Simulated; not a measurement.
**GaP: energy over the lattice constants a and c**

A grid of calculations on GaP (P6_3mc, No. 186; 4 atoms in the cell), to see where the energy is lowest and how it rises around there.

Method: DFT PBEsol, scalar-relativistic, plane waves, PAW.

41 further runs of the same task are left out: 41 set aside as unsound or not needed.

### Step 1. The system as given

Symmetry: P6_3mc, No. 186, hexagonal system. Conventional cell: a = 3.842 Å, b = 3.842 Å, c = 6.333 Å, α = 90.00°, β = 90.00°, γ = 120.00°. Ga (site symmetry 3m) has 4 P at 2.36 to 2.37 Å as nearest neighbours. P (site symmetry 3m) is surrounded by 4 Ga at 2.36 to 2.37 Å.

Structure file:

```cif
data_structure
_symmetry_space_group_name_H-M 'P6_3mc'
_symmetry_Int_Tables_number 186
_cell_length_a 3.8417
_cell_length_b 3.8417
_cell_length_c 6.3329
_cell_angle_alpha 90.000
_cell_angle_beta 90.000
_cell_angle_gamma 120.000
_cell_volume 80.94
loop_
_atom_site_label
_atom_site_type_symbol
_atom_site_symmetry_multiplicity
_atom_site_Wyckoff_symbol
_atom_site_fract_x
_atom_site_fract_y
_atom_site_fract_z
_atom_site_occupancy
Ga1 Ga 2 b 0.66667 0.33333 0.50005 1
P1 P 2 b 0.66667 0.33333 0.87395 1
```

Source of the structure: the Materials Project (structure only).

### Step 2. Quick check of gap, pressure and forces

input.yaml

```yaml
crystal:
  lattice:
    - [3.8417188846, 0.0, 0.0]
    - [-1.9208594423, 3.3270261483, 0.0]
    - [0.0, 0.0, 6.33293273]
  atoms:
    - { symbol: Ga, position: [0.66666667, 0.33333333, 0.50005449] }
    - { symbol: Ga, position: [0.33333333, 0.66666667, 5.449e-05] }
    - { symbol: P, position: [0.66666667, 0.33333333, 0.87394551] }
    - { symbol: P, position: [0.33333333, 0.66666667, 0.37394551] }
basis:
  ecutwfc: 420
kpoints:
  mp_grid: { grid: [6, 6, 4] }
hamiltonian:
  xc: pbesol
scf:
  occupations: { method: gaussian, width: 0.1 }
output:
  forces: true
  stress: true
  eigenvalues: true
```

The run is started by

```bash
$ dft run input.yaml --threads 1 --pin off --max-ram 2048MiB --backend cpu --events-out ev --progress --plain --runs-dir out
```

The log of the run, cut to the lines that bear on the results:

```text
Warning: RAYON_NUM_THREADS=1 ignored (pool sized by the plan → 1); use --threads N
[...]
Pseudopotentials: kind: paw
Pseudopotential: Ga, paw, valence charge 13, recommended cutoff 420 eV (normal), Ga.paw
Pseudopotential: P, paw, valence charge 5, recommended cutoff 420 eV (normal), P.paw
Functional definition: PBEsol
[...]
Crystal: 4 atoms, lattice volume = 80.944 Å³
Basis set: ecut = 420 eV, 1581 PW (Γ), exchange–correlation on 54×54×90 points (8 copies of the dense FFT grid, shifted against one another)
Bands: 22, of which v1, the nominal top of the filled ones, is band 18 counted from 1 (17 counted from 0)
Symmetry: 12 space group operations
Space group: P63mc (ITA 186), of the structure as read, at distance tolerance 4.3e-5 Å
[...]
SCF converged after 7 iterations
Free energy (F): -8968.062389 eV
[...]
E sigma→0 (E₀):  -8968.062389 eV
Fermi energy:    7.739615 eV
[...]
--- Forces (eV/Å), atoms counted from 1 ---
  atom   1  Ga    -0.00000000     0.00000000    -0.00087943
  atom   2  Ga     0.00000000    -0.00000000    -0.00087943
  atom   3  P      0.00000000     0.00000000     0.00088125
  atom   4  P     -0.00000000    -0.00000000     0.00088125
[...]
--- Stress (GPa, compression-positive) ---
       -0.494774       0.000000       0.000000
        0.000000      -0.494774       0.000000
        0.000000      -0.000000      -0.668103
  P = ⅓ Tr σ = -0.5525 GPa (-5.525 kbar)
--- Band table (eV; the first three rows and the last of 21) ---
[... band rows left out ...]
[...]
```

Wall time 1.8 s (1 thread of Intel Xeon 6975P-C (Granite Rapids), shared host); peak memory 0.37 GiB.

The probe gives pressure -0.6 GPa, largest force 0.00 eV/Å, gap on this mesh 1.27 eV. The gap decides the next run's mesh: 9×9×4 points and a smearing of 0.02 eV.

### Step 3. Relaxing cell and atoms

input.yaml, as its differences from that of step 2:

```diff
@@ -13,3 +13,3 @@
 kpoints:
-  mp_grid: { grid: [6, 6, 4] }
+  mp_grid: { grid: [9, 9, 4] }
 hamiltonian:
@@ -17,3 +17,3 @@
 scf:
-  occupations: { method: gaussian, width: 0.1 }
+  occupations: { method: gaussian, width: 0.02 }
 output:
@@ -22 +22,6 @@
   eigenvalues: true
+relax:
+  adjacent_minimum: "off"
+  f_tol: 0.005
+  max_steps: 80
+  cell: { stress_tol: 0.05 }
```

The run is started by

```bash
$ dft run input.yaml --threads 1 --pin off --max-ram 2048MiB --backend cpu --events-out ev --progress --plain --runs-dir out
```

The log of the run, cut to the lines that bear on the results:

```text
Warning: RAYON_NUM_THREADS=1 ignored (pool sized by the plan → 1); use --threads N
[...]
[... 4 set-up lines as earlier in the session ...]
[...]
Crystal: 4 atoms, lattice volume = 80.944 Å³
[...]
  cell:  # Å, volume = 80.3840 Å³
    - [3.8328272910828804, 7.29781011706162e-33, 0.0]
    - [-1.9164136455414402, 3.319325802396068, 0.0]
    - [0.0, 7.28389345371705e-34, 6.31830732720567]
  atoms:
    - { symbol: Ga, position: [0.6666666666666666, 0.33333333333333326, 0.5000601197921279] }
    - { symbol: Ga, position: [0.33333333333333326, 0.6666666666666665, 6.0119792128019595e-5] }
    - { symbol: P, position: [0.6666666666666666, 0.33333333333333326, 0.8739398802078719] }
    - { symbol: P, position: [0.33333333333333326, 0.6666666666666665, 0.37393988020787183] }
```

Run time: 14 s. Hardware: 1 thread of Intel Xeon 6975P-C (Granite Rapids), shared host; peak memory 0.41 GiB.

Step by step:

```csv
step,E - E(step 1) (eV/cell),largest force component (eV/Å),pressure (GPa),volume (Å³)
1,0.0000,0.0022,-0.58,80.94
2,-0.0010,0.0005,-0.16,80.54
3,-0.0012,0.0004,0.00,80.38
4,-0.0010,0.0004,0.00,80.38
```

Step 1 is the start. Step 4 repeats the geometry before it on a plane-wave basis chosen anew for that cell, so its energy need not be comparable with the rows above.

|  | before | after | change |
| --- | --- | --- | --- |
| a (Å) | 3.842 | 3.833 | -0.2 % |
| b (Å) | 3.842 | 3.833 | -0.2 % |
| c (Å) | 6.333 | 6.318 | -0.2 % |
| volume (Å³/atom) | 20.24 | 20.10 | -0.7 % |
| shortest distance (Å) | 2.357 | 2.352 | -0.2 % |
| space group (0.01 Å) | P6_3mc | P6_3mc | same |

Forces and stress were held to the start's 12 operations: a distortion of lower symmetry was not tested.

### Step 4. Reference cell

input.yaml

```yaml
crystal:
  lattice:
    - [3.8328272911, 0.0, 0.0]
    - [-1.9164136455, 3.3193258024, 0.0]
    - [0.0, 0.0, 6.3183073272]
  atoms:
    - { symbol: Ga, position: [0.6666666667, 0.3333333333, 0.5000601198] }
    - { symbol: Ga, position: [0.3333333333, 0.6666666667, 6.01198e-05] }
    - { symbol: P, position: [0.6666666667, 0.3333333333, 0.8739398802] }
    - { symbol: P, position: [0.3333333333, 0.6666666667, 0.3739398802] }
basis:
  ecutwfc: 420
kpoints:
  mp_grid: { grid: [9, 9, 4] }
hamiltonian:
  xc: pbesol
scf:
  occupations: { method: gaussian, width: 0.05 }
output:
  forces: true
  stress: true
  eigenvalues: true
  write_density: true
  write_potential: true
  elf: true
  volumetric_format: npy
```

The run is started by

```bash
$ dft run input.yaml --threads 1 --pin off --max-ram 2048MiB --backend cpu --events-out ev --progress --plain --runs-dir out
```

The log of the run:

```text
Warning: RAYON_NUM_THREADS=1 ignored (pool sized by the plan → 1); use --threads N
Engine: dft, x86_64-unknown-linux-gnu
[... 4 set-up lines as earlier in the session ...]
  exchange = pbesol_x
  correlation = pbesol_c
Crystal: 4 atoms, lattice volume = 80.384 Å³
Basis set: ecut = 420 eV, 1581 PW (Γ), exchange–correlation on 54×54×90 points (8 copies of the dense FFT grid, shifted against one another)
Bands: 22, of which v1, the nominal top of the filled ones, is band 18 counted from 1 (17 counted from 0)
[... 2 set-up lines as earlier in the session ...]
k-points: 36 of 324 (time reversal used)
Non-local potential: Ga, projectors of the file, l = 0: 2, l = 1: 2, l = 2: 3, l = 3: 1
Non-local potential: P, projectors of the file, l = 0: 2, l = 1: 2, l = 2: 2
PAW form: soft (Blöchl's): semilocal exchange-correlation on the pseudo side does not see the compensation charge
PAW frozen core: Ga, regenerated for the run's functional, and the local potential with it (the file was generated under x = pbe(κ = 0.804, μ = 0.2195149727645171), c = pbe(β = 0.06672455060314922))
PAW frozen core: P, regenerated for the run's functional, and the local potential with it (the file was generated under x = pbe(κ = 0.804, μ = 0.2195149727645171), c = pbe(β = 0.06672455060314922))
PAW one-centre angular grid: Ga, 590 points (default); XC on 64 Gauss nodes
PAW one-centre angular grid: P, 110 points (default); XC on 64 Gauss nodes
Initial density: superposition of atomic densities (neutral atoms: chi_scale 0, normalization atom), corrected by the library's trained network
Initial wavefunctions: pseudopotential atomic-orbital guess
Functional: x = pbesol(κ = 0.804, μ = 0.12345679012345678), c = pbesol(β = 0.046)
SCF iter   1: F=—  HF=-8968.092255 eV  |F-HF|=—  |Δ(HF+E_count)|=         —  Δρ=4.47e-3  dr2=2.56e-2  ethr=1.77e-3  ⟨swp⟩=6.3  Hψ=3999  notcnv=0
preconditioner: auto → Resta (q_TF=auto, 2.386 Å⁻¹)  ε∞=4.2  [insulator: Δε(μ)=1.245 eV  Ē_g=13.862 eV  σ=0.050 eV  W_gap=1.00  n_scr=22 (ndim 8)  ℏωp=24.8 eV  f_vac=0.021  D(μ)=0.00/eV (n_scr^D=0)  ε∞_Penn≈4.2]
SCF iter   2: F=—  HF=-8968.081842 eV  |F-HF|=—  |Δ(HF+E_count)|=   1.04e-2  Δρ=2.15e-3  dr2=4.98e-3  ethr=7.12e-5  ⟨swp⟩=2.0  Hψ=1296  notcnv=0
SCF iter   3: F=—  HF=-8968.080875 eV  |F-HF|=—  |Δ(HF+E_count)|=   9.67e-4  Δρ=7.77e-4  dr2=3.83e-4  ethr=1.38e-5  ⟨swp⟩=2.0  Hψ=1447  notcnv=0
SCF iter   4: F=—  HF=-8968.080647 eV  |F-HF|=—  |Δ(HF+E_count)|=   2.28e-4  Δρ=2.99e-4  dr2=1.17e-4  ethr=1.06e-6  ⟨swp⟩=2.0  Hψ=1440  notcnv=0
SCF iter   5: F=—  HF=-8968.080682 eV  |F-HF|=—  |Δ(HF+E_count)|=   3.53e-5  Δρ=9.67e-5  dr2=1.21e-5  ethr=3.26e-7  ⟨swp⟩=2.2  Hψ=995  notcnv=0
SCF iter   6: F=—  HF=-8968.080692 eV  |F-HF|=—  |Δ(HF+E_count)|=   9.33e-6  Δρ=1.96e-5  dr2=3.48e-7  ethr=3.36e-8  ⟨swp⟩=2.0  Hψ=1446  notcnv=0
SCF iter   7: F=-8968.080692 eV  HF=-8968.080692 eV  |F-HF|=1.35e-8  |Δ(HF+E_count)|=   6.70e-7  Δρ=3.06e-6  dr2=8.84e-9  ethr=2.78e-10  ⟨swp⟩=11.9  Hψ=5994  notcnv=0
SCF 1 converged in 7 iterations: F = -8968.080692 eV  dr2 = 8.84e-9
SCF converged after 7 iterations
Free energy (F): -8968.080692 eV
Harris-Foulkes:  -8968.080692 eV  (|F-HF|=1.35e-8)
Internal energy: -8968.080692 eV  (E = F + TS)
E sigma→0 (E₀):  -8968.080692 eV
Fermi energy:    7.832668 eV
--- Per-component energies (eV) ---
  E_band       = -118.115531
  E_kinetic    = 372.650222
  E_local      = -4398.899994  (includes V_loc(G=0)·N_el)
  E_nonlocal   = 920.269199
  E_hartree    = 2032.005957
  E_xc         = -259.522524
  E_vxc        = -238.259533  (∫ρ·V_xc dr)
  E_paw        = -5007.383955  (= ΣΔE_a)
  E_vpaw       = -837.888438  (= ΣTr[D̂ρ^β])
  E_aug_tail   = -0.000217  (compensation charges beyond the density's cutoff)
  E_ewald      = -2629.017529
  E_core_change = 1.818148  (= ΣΔE_core)
  E_smearing   = -0.000000  (= −TS)
  E_closure    = -0.000000  (closes the sum)
  Σ components = -8968.080692   (vs F -8968.080692, Δ=0.00e0)
--- Forces (eV/Å), atoms counted from 1 ---
  atom   1  Ga     0.00000000     0.00000000    -0.00042138
  atom   2  Ga    -0.00000000    -0.00000000    -0.00042138
  atom   3  P      0.00000000     0.00000000     0.00042319
  atom   4  P      0.00000000     0.00000000     0.00042319
  max |Σ_I F_I| component: 3.62e-6 eV/Å
--- Stress (GPa, compression-positive) ---
        0.007100      -0.000000       0.000000
       -0.000000       0.007100       0.000000
        0.000000       0.000000      -0.010570
  P = ⅓ Tr σ = 0.0012 GPa (0.012 kbar)
--- Band table (eV; the first three rows and the last of 36) ---
  k-point 0: bands = ["-7.5705", "-7.4857", "-7.4808", "-7.4808", "-7.4661", "-7.4661", "-7.3936", "-7.3936", "-7.3726", "-7.3726", "-5.5012", "-3.4052", "0.3320", "5.9184", "5.9184", "6.9982", "7.1868", "7.1868", "8.4772", "9.0020", "10.7578", "10.7578"]
  k-point 1: bands = ["-7.5589", "-7.4991", "-7.4792", "-7.4792", "-7.4688", "-7.4688", "-7.3900", "-7.3900", "-7.3752", "-7.3752", "-5.2981", "-3.9080", "1.2085", "5.3547", "6.0676", "6.0676", "6.9502", "6.9502", "8.6803", "9.8620", "10.9711", "10.9711"]
  k-point 2: bands = ["-7.5299", "-7.5299", "-7.4745", "-7.4745", "-7.4745", "-7.4745", "-7.3821", "-7.3821", "-7.3821", "-7.3821", "-4.7202", "-4.7202", "3.1082", "3.1082", "6.4680", "6.4680", "6.4680", "6.4680", "9.2609", "9.2609", "11.5303", "11.5303"]
  k-point 35: bands = ["-7.5814", "-7.5814", "-7.4454", "-7.4454", "-7.4414", "-7.4414", "-7.3875", "-7.3875", "-7.3853", "-7.3853", "-2.6486", "-2.6486", "0.4052", "0.4052", "3.1248", "3.1248", "5.4087", "5.4087", "9.5776", "9.5776", "11.8688", "11.8688"]
```

It took 4 s on 1 thread of Intel Xeon 6975P-C (Granite Rapids), shared host; peak memory 0.39 GiB.

Density in a lattice plane of the grid's cell (edges 3.83 and 6.32 Å, at 0.333 of the third edge), which holds Ga and P.

Values in e/Å³, 12 rows by 8 columns:
```
 0.30  0.19  0.21  0.40  0.74  0.31  0.46  0.65
 0.22  0.11  0.12  0.31  0.65  0.30  0.43  0.56
 0.11  0.05  0.06  0.17  0.45  0.75  0.68  0.33
 0.08  0.04  0.04  0.11  0.29  0.51  0.46  0.22
 0.12  0.08  0.08  0.17  0.60  3.48  2.13  0.38
 0.25  0.19  0.19  0.31  1.56 34.71 16.72  0.78
 0.30  0.30  0.30  0.33  0.64  3.46  2.11  0.46
 0.22  0.26  0.25  0.21  0.20  0.25  0.23  0.19
 0.11  0.15  0.14  0.10  0.07  0.05  0.06  0.08
 0.08  0.10  0.10  0.07  0.05  0.05  0.05  0.06
 0.12  0.14  0.14  0.12  0.14  0.16  0.15  0.13
 0.24  0.22  0.22  0.28  0.44  0.55  0.54  0.38
```
Columns run along the first of these edges and rows up along the second, over one cell in 8 and 12 even steps from the bottom left corner. Atoms in the plane (fractional): Ga at (0.67, 0.50), P at (0.67, 0.87).

ELF in the same plane.

Ten even steps from ' ' (0.00) to '@' (0.90):
```
**==::--==##@@@@**::--##@@%%
##==----++%%@@%%::    ==@@@@
##==::::++##%%##..    --%%%%
++::....--**##%%**==++##%%##
--..    ::==##%%@@@@@@@@%%**
::      ..--++##%%@@%%%%##==
..      ..::--============--
::........::::::::..::::::::
------------::::      ..::::
++********==--..  ::..  ::--
**########**--::      ..::==
############==--::..::::--++
##########**++--::::::::--++
++********++==::::::::::--==
--==++++==--::..      ....::
::--==----....            ..
..::::::::....            ..
::::::::::::::::--------::::
--::::::--==++************++
++--::::--**%%%%%%####%%%%##
```
Columns run along the first of these edges and rows up along the second, over one cell in 14 and 20 even steps from the bottom left corner. Atoms in the plane (fractional): Ga at (0.67, 0.50), P at (0.67, 0.87).

Both are smooth fields of the valence electrons: close to the nuclei they are not physical.

Outside the cores ELF peaks at 0.91 on the P–Ga line, 0.9 Å from P.

### Step 5. Plan of the scan

The energy is mapped over the lattice constants a and c of the conventional cell.

The axes are (1) lattice constant a (and b): 9 values from 3.718 to 3.948 Å; (2) lattice constant c: 9 values from 5.560 to 7.077 Å.

Nothing else is relaxed (fractional coordinates fixed). Energies count from the relaxed crystal. Points are written as (first, second).

Below, 8 of the grid's runs; all are launched alike.

### Step 6. Grid point (3.718 Å, 5.560 Å)

input.yaml, as its differences from that of step 4:

```diff
@@ -2,5 +2,5 @@
   lattice:
-    - [3.8328272911, 0.0, 0.0]
-    - [-1.9164136455, 3.3193258024, 0.0]
-    - [0.0, 0.0, 6.3183073272]
+    - [3.7178, 0.0, 0.0]
+    - [-1.8589, 3.2197092462, 0.0]
+    - [0.0, 0.0, 5.5601]
   atoms:
@@ -22,5 +22 @@
   eigenvalues: true
-  write_density: true
-  write_potential: true
-  elf: true
-  volumetric_format: npy
```

The run is started by

```bash
$ dft run input.yaml --threads 1 --pin off --max-ram 2048MiB --backend cpu --events-out ev --progress --plain --runs-dir out
```

The log of the run, cut to the lines that bear on the results:

```text
Warning: RAYON_NUM_THREADS=1 ignored (pool sized by the plan → 1); use --threads N
[...]
[... 4 set-up lines as earlier in the session ...]
[...]
Crystal: 4 atoms, lattice volume = 66.556 Å³
[...]
  atom   1  Ga    -0.00000000     0.00000000    -2.31064913
  atom   2  Ga    -0.00000000    -0.00000000    -2.31064913
  atom   3  P      0.00000000     0.00000000     2.31064859
  atom   4  P      0.00000000    -0.00000000     2.31064859
[...]
--- Stress (GPa, compression-positive) ---
       13.725582      -0.000000       0.000000
        0.000000      13.725582       0.000000
        0.000000      -0.000000      52.700260
  P = ⅓ Tr σ = 26.7171 GPa (267.171 kbar)
--- Band table (eV; the first three rows and the last of 36) ---
[... band rows left out ...]
[...]
```

Run time: 2.7 s. Hardware: 1 thread of Intel Xeon 6975P-C (Granite Rapids), shared host; peak memory 0.42 GiB.

On the map this point reads 348 meV/atom.

### Step 7. Point (3.890 Å, 7.077 Å)

input.yaml, as its differences from that of step 6:

```diff
@@ -2,5 +2,5 @@
   lattice:
-    - [3.7178, 0.0, 0.0]
-    - [-1.8589, 3.2197092462, 0.0]
-    - [0.0, 0.0, 5.5601]
+    - [3.8903, 0.0, 0.0]
+    - [-1.94515, 3.3690986284, 0.0]
+    - [0.0, 0.0, 7.0765]
   atoms:
```

The run is started by

```bash
$ dft run input.yaml --threads 1 --pin off --max-ram 2048MiB --backend cpu --events-out ev --progress --plain --runs-dir out
```

The log of the run, cut to the lines that bear on the results:

```text
Warning: RAYON_NUM_THREADS=1 ignored (pool sized by the plan → 1); use --threads N
[...]
[... 4 set-up lines as earlier in the session ...]
[...]
Crystal: 4 atoms, lattice volume = 92.750 Å³
[...]
  atom   1  Ga     0.00000000     0.00000000     0.03686485
  atom   2  Ga     0.00000000    -0.00000000     0.03686485
  atom   3  P     -0.00000000     0.00000000    -0.03686135
  atom   4  P      0.00000000    -0.00000000    -0.03686135
[...]
--- Stress (GPa, compression-positive) ---
       -4.438009      -0.000000      -0.000000
        0.000000      -4.438009       0.000000
       -0.000000       0.000000     -14.662616
  P = ⅓ Tr σ = -7.8462 GPa (-78.462 kbar)
--- Band table (eV; the first three rows and the last of 36) ---
[... band rows left out ...]
[...]
```

Wall time 3 s (1 thread of Intel Xeon 6975P-C (Granite Rapids), shared host); peak memory 0.39 GiB.

Energy on the map's scale: 148 meV/atom.

### Step 8. Changing settings: starting moments, ecutwfc 600 eV, ecutrho_ratio 4, spin_polarized true

input.yaml

```yaml
crystal:
  lattice:
    - [3.8903, 0.0, 0.0]
    - [-1.94515, 3.3690986284, 0.0]
    - [0.0, 0.0, 7.0765]
  atoms:
    - { symbol: Ga, position: [0.6666666667, 0.3333333333, 0.5000601198], spin: 2.0 }
    - { symbol: Ga, position: [0.3333333333, 0.6666666667, 6.01198e-05], spin: 3.0 }
    - { symbol: P, position: [0.6666666667, 0.3333333333, 0.8739398802], spin: 3.0 }
    - { symbol: P, position: [0.3333333333, 0.6666666667, 0.3739398802], spin: 3.0 }
basis:
  ecutwfc: "600 eV"
  ecutrho_ratio: 4
kpoints:
  mp_grid: { grid: [9, 9, 4] }
hamiltonian:
  xc: pbesol
scf:
  occupations: { method: gaussian, width: 0.05 }
output:
  forces: true
  eigenvalues: true
  stress: true
magnetization:
  spin_polarized: true
```

The run is started by

```bash
$ dft run input.yaml --threads 1 --pin off --max-ram 2048MiB --backend cpu --events-out ev --progress --plain --runs-dir out
```

The log of the run, cut to the lines that bear on the results:

```text
Warning: RAYON_NUM_THREADS=1 ignored (pool sized by the plan → 1); use --threads N
[...]
[... 4 set-up lines as earlier in the session ...]
[...]
Crystal: 4 atoms, lattice volume = 92.750 Å³
Basis set: ecut = 600 eV, 3083 PW (Γ), exchange–correlation on 64×64×120 points (8 copies of the dense FFT grid, shifted against one another)
[...]
WARN: the starting moments were not kept: the SCF closed with an absolute magnetisation of 2.5e-6 μB, where they sum to 11 μB in size (4 sites). That is at most 0.1 of that sum. Measured as dr2_m measures the in/out step, that magnetisation stands 3.6e-13 eV from none, at or under the [...]
Free energy (F): -8967.491705 eV
[...]
E sigma→0 (E₀):  -8967.491705 eV
Fermi energy:    5.747605 eV
[...]
--- Forces (eV/Å), atoms counted from 1 ---
  atom   1  Ga     0.00000000     0.00000000     0.03658193
  atom   2  Ga    -0.00000000    -0.00000000     0.03657935
  atom   3  P      0.00000000     0.00000000    -0.03658219
  atom   4  P     -0.00000000    -0.00000000    -0.03658077
[...]
--- Stress (GPa, compression-positive) ---
       -4.440703      -0.000000      -0.000000
       -0.000000      -4.440703      -0.000000
       -0.000000      -0.000000     -14.662247
  P = ⅓ Tr σ = -7.8479 GPa (-78.479 kbar)
--- Band table (eV; the first three rows and the last of 86) ---
[...]
```

Wall time 28 s (1 thread of Intel Xeon 6975P-C (Granite Rapids), shared host); peak memory 0.62 GiB.

```csv
run,ending,energy change,pressure (GPa),gap (eV),force (eV/Å),cycles,time
step 7,converged,0,-7.8,0.35,0.04,7,3 s
variant,converged,-0.9 meV/atom,-7.8,0.35,0.04,15,28 s
```

Changing the spin polarisation, cutoff and numerical grids moves the energy by -0.9 meV/atom. Cost: 15 SCF cycles against 7, 28 s against 3 s.

(Part 1 of 2 ends here.)
